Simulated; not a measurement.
## ZrO2: band structure with LDA

ZrO2:

```
Zr O
1.0
     5.26000    0.00000    0.00000
     0.00000    5.06800    0.00000
     0.00000    0.00000    5.07700
Zr O
4 8
Cartesian
  2.7878 3.7148 1.2692
  2.4722 1.3532 3.8077
  0.1578 1.3532 1.2692
  5.1022 3.7148 3.8077
  3.8345 2.3465 2.5385
  1.4255 2.7215 0.0000
  1.2045 2.7215 2.5385
  4.0555 2.3465 0.0000
  4.5289 4.7234 2.0003
  0.7311 0.3446 4.5388
  1.8989 0.3446 2.0003
  3.3611 4.7234 4.5388
```

Measurements of this composition are mostly on another form, of space group No. 14.

```
Program                             : unnamed code
Task                                : band structure
Functional                          : LDA
Potentials or basis                 : built-in PAW
Cutoff                              : 420 eV (not typed: the program's choice for these potentials)
k mesh                              : 5 × 5 × 5
Occupations                         : fermi-dirac, width 0.05 eV
Spin                                : no spin polarisation
Path                                : [["G", "X", "S", "Y", "G", "Z", "U", "R", "T", "Z"], ["Y", "T"], ["U", "X"], ["S", "R"]]
Points for each segment of the path : 10
```

| Quantity | Value |
| --- | --- |
| Pressure | -6.4 GPa |
| Largest force | 0.213 eV/Å |
| Band gap on the k mesh | 3.78 eV, indirect (least direct gap 3.98 eV) |
| Band gap along the path | 3.78 eV, indirect (least direct gap 3.90 eV) |

Forces on the atoms (eV/Å):
```
Zr   0.084  0.151  0.124
Zr  -0.084 -0.151  0.124
Zr   0.084 -0.151  0.124
Zr  -0.084  0.151  0.124
O    0.049  0.094 -0.131
O   -0.049 -0.094 -0.131
O    0.049 -0.094 -0.131
O   -0.049  0.094 -0.131
O    0.149  0.113  0.007
O   -0.149 -0.113  0.007
O    0.149 -0.113  0.007
O   -0.149  0.113  0.007
```

Stress tensor (GPa, compression positive):
```
-6.00  0.00  0.00
 0.00 -7.21  0.00
 0.00  0.00 -5.96
```

Levels at the corners of the path, in eV from the valence-band top:
| point | band 44 | band 45 | band 46 | band 47 | band 48 | band 49 | band 50 | band 51 | band 52 | band 53 |
| --- | --- | --- | --- | --- | --- | --- | --- | --- | --- | --- |
| Γ | -0.96 | -0.80 | -0.30 | -0.14 | 0.00 | 4.30 | 4.33 | 4.55 | 4.87 | 4.89 |
| X | -0.85 | -0.76 | -0.43 | -0.19 | -0.13 | 3.78 | 4.22 | 4.34 | 4.84 | 4.96 |
| S | -1.49 | -0.96 | -0.96 | -0.39 | -0.39 | 3.87 | 3.87 | 4.17 | 4.17 | 5.18 |
| Y | -0.89 | -0.39 | -0.39 | -0.27 | -0.27 | 3.95 | 3.95 | 4.45 | 4.45 | 5.36 |
| Γ | -0.96 | -0.80 | -0.30 | -0.14 | 0.00 | 4.30 | 4.33 | 4.55 | 4.87 | 4.89 |
| Z | -0.82 | -0.69 | -0.69 | -0.45 | -0.45 | 4.46 | 4.46 | 4.86 | 4.86 | 4.99 |
| U | -1.01 | -0.76 | -0.76 | -0.50 | -0.50 | 4.12 | 4.12 | 4.38 | 4.38 | 4.88 |
| R | -1.48 | -0.85 | -0.85 | -0.85 | -0.85 | 3.97 | 3.97 | 3.97 | 3.97 | 5.01 |
| T | -1.40 | -0.73 | -0.73 | -0.73 | -0.73 | 4.42 | 4.42 | 4.42 | 4.42 | 5.36 |
| Z | -0.82 | -0.69 | -0.69 | -0.45 | -0.45 | 4.46 | 4.46 | 4.86 | 4.86 | 4.99 |
| Y | -0.89 | -0.39 | -0.39 | -0.27 | -0.27 | 3.95 | 3.95 | 4.45 | 4.45 | 5.36 |
| T | -1.40 | -0.73 | -0.73 | -0.73 | -0.73 | 4.42 | 4.42 | 4.42 | 4.42 | 5.36 |
| U | -1.01 | -0.76 | -0.76 | -0.50 | -0.50 | 4.12 | 4.12 | 4.38 | 4.38 | 4.88 |
| X | -0.85 | -0.76 | -0.43 | -0.19 | -0.13 | 3.78 | 4.22 | 4.34 | 4.84 | 4.96 |
| S | -1.49 | -0.96 | -0.96 | -0.39 | -0.39 | 3.87 | 3.87 | 4.17 | 4.17 | 5.18 |
| R | -1.48 | -0.85 | -0.85 | -0.85 | -0.85 | 3.97 | 3.97 | 3.97 | 3.97 | 5.01 |

Run time: 43 s on 4 threads of Intel(R) Xeon(R) Processor @ 2.70GHz, with other jobs on the host, peak memory 0.99 GiB.

Caveat: the pressure holds a Pulay correction of +0.9 GPa for the finite cutoff; the PAW data sets come from PBE, with cores solved anew for the run's functional, which leaves a small shift of forces and pressure.
